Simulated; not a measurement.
# CaH8Cl2O4: a single-point run

Aim: the field gradients at the nuclei of CaH8Cl2O4, from a sound single-point run.

Computed with an electronic-structure code (Kohn-Sham DFT, with the functional, basis and potentials that each input names, unless a step's input says otherwise).

### Step 1. The system as given

Symmetry: P2_1/c, No. 14, monoclinic system. The conventional cell has a = 6.090 Å, b = 7.794 Å, c = 8.939 Å, α = 90.00°, β = 109.93°, γ = 90.00°. Around Ca (site symmetry -1) lie 4 O at 2.35 to 2.36 Å. H (site symmetry 1) has 1 O at 0.99 Å as nearest neighbours. Cl (site symmetry 1) is surrounded by 4 H at 2.20 to 2.24 Å. O (site symmetry 1) has 2 H at 0.99 Å as nearest neighbours.

Structure file:

```
CELL_PARAMETERS angstrom
6.08954 0.00000 0.00000
0.00000 7.79409 0.00000
-3.04661 0.00000 8.40347
ATOMIC_POSITIONS crystal
Ca 0.00000 0.50000 0.50000
Ca 0.00000 0.00000 0.00000
H 0.10968 0.43990 0.19461
H 0.89032 0.93990 0.30539
H 0.89032 0.56010 0.80539
H 0.10968 0.06010 0.69461
H 0.90378 0.57158 0.14789
H 0.09622 0.07158 0.35211
H 0.09622 0.42842 0.85211
H 0.90378 0.92842 0.64789
H 0.58109 0.27162 0.46953
H 0.41891 0.77162 0.03046
H 0.41891 0.72838 0.53046
H 0.58109 0.22838 0.96954
H 0.41768 0.79841 0.20299
H 0.58232 0.29841 0.29701
H 0.41768 0.70159 0.70299
H 0.58232 0.20159 0.79701
Cl 0.70166 0.78396 0.43397
Cl 0.29835 0.28396 0.06603
Cl 0.29835 0.21604 0.56603
Cl 0.70166 0.71604 0.93397
O 0.00677 0.50481 0.23866
O 0.99323 0.00481 0.26134
O 0.99323 0.49519 0.76134
O 0.00677 0.99519 0.73866
O 0.68199 0.30875 0.40972
O 0.31801 0.80875 0.09028
O 0.31801 0.69125 0.59028
O 0.68199 0.19125 0.90972
```

### Step 2. Input and run

File input.yaml:

```yaml
crystal:
  lattice:
    - [6.089541, 0.0, 0.0]
    - [0.0, 7.794087, 0.0]
    - [-3.046612, 0.0, 8.403467]
  atoms:
    - { symbol: Ca, position: [0.0, 0.5, 0.5] }
    - { symbol: Ca, position: [0.0, 0.0, 0.0] }
    - { symbol: H, position: [0.109684, 0.439904, 0.194612] }
    - { symbol: H, position: [0.890316, 0.939904, 0.305388] }
    - { symbol: H, position: [0.890316, 0.560096, 0.805388] }
    - { symbol: H, position: [0.109684, 0.060096, 0.694612] }
    - { symbol: H, position: [0.903776, 0.571581, 0.147892] }
    - { symbol: H, position: [0.096224, 0.071581, 0.352108] }
    - { symbol: H, position: [0.096224, 0.428419, 0.852108] }
    - { symbol: H, position: [0.903776, 0.928419, 0.647892] }
    - { symbol: H, position: [0.58109, 0.271623, 0.469535] }
    - { symbol: H, position: [0.41891, 0.771623, 0.030465] }
    - { symbol: H, position: [0.41891, 0.728377, 0.530465] }
    - { symbol: H, position: [0.58109, 0.228377, 0.969535] }
    - { symbol: H, position: [0.417675, 0.79841, 0.202989] }
    - { symbol: H, position: [0.582325, 0.29841, 0.297011] }
    - { symbol: H, position: [0.417675, 0.70159, 0.702989] }
    - { symbol: H, position: [0.582325, 0.20159, 0.797011] }
    - { symbol: Cl, position: [0.701655, 0.783964, 0.433971] }
    - { symbol: Cl, position: [0.298345, 0.283964, 0.066029] }
    - { symbol: Cl, position: [0.298345, 0.216036, 0.566029] }
    - { symbol: Cl, position: [0.701655, 0.716036, 0.933971] }
    - { symbol: O, position: [0.006771, 0.504814, 0.23866] }
    - { symbol: O, position: [0.993229, 0.004814, 0.26134] }
    - { symbol: O, position: [0.993229, 0.495186, 0.76134] }
    - { symbol: O, position: [0.006771, 0.995186, 0.73866] }
    - { symbol: O, position: [0.681993, 0.308753, 0.409716] }
    - { symbol: O, position: [0.318007, 0.808753, 0.090284] }
    - { symbol: O, position: [0.318007, 0.691247, 0.590284] }
    - { symbol: O, position: [0.681993, 0.191247, 0.909716] }
kpoints:
  mp_grid: { grid: [4, 3, 3] }
scf:
  occupations: { method: tetrahedron_uncorrected }
hamiltonian:
  xc: pbe
  pseudopotentials: { kind: nc }
output:
  forces: true
  stress: true
  populations: true
  efg:
    quadrupole_moments_barn: { Ca: -0.0408, H: 0.00285783, Cl: -0.08112, O: -0.02558 }
    contact_densities: true
```

Started as:

```console
dft run input.yaml --threads 1 --pin off --max-ram 2560MiB --backend cpu --events-out ev --progress --plain --runs-dir out
```

Standard output:

```text
Error: output.efg without hamiltonian.pseudopotentials.kind: paw|paw_fr|all_electron or hamiltonian.pseudopotentials.kind: all_electron — the all-electron EFG reconstruction needs the PAW one-centre densities; drop the efg request, or set kind: paw (paw_fr under spin-orbit coupling) (under a functional that reads the kinetic-energy density, kind: paw is refused in some combinations and carries risks of its own in the rest: see hamiltonian.xc for the refusals and hamiltonian.pseudopotentials.kind for the risks, both in the input reference; kind: paw is refused beside gw.static_remainder)
```

It took 0.01 s on 1 thread of Arm Neoverse V1, shared host; peak memory 0.07 GiB.

### Step 3. What went wrong

The program refused the input before any cycle. Its message: «output.efg without hamiltonian.pseudopotentials.kind: paw|paw_fr|all_electron or hamiltonian.pseudopotentials.kind: all_electron — the all-electron EFG reconstruction needs the PAW one-centre densities; drop the efg request ...»


Remedy: choose a set-up that the feature supports.

### Step 4. Results

| quantity | value |
| --- | --- |
| ending | refused |
| cause | not implemented for this set-up |

In words: No usable result came of this input.
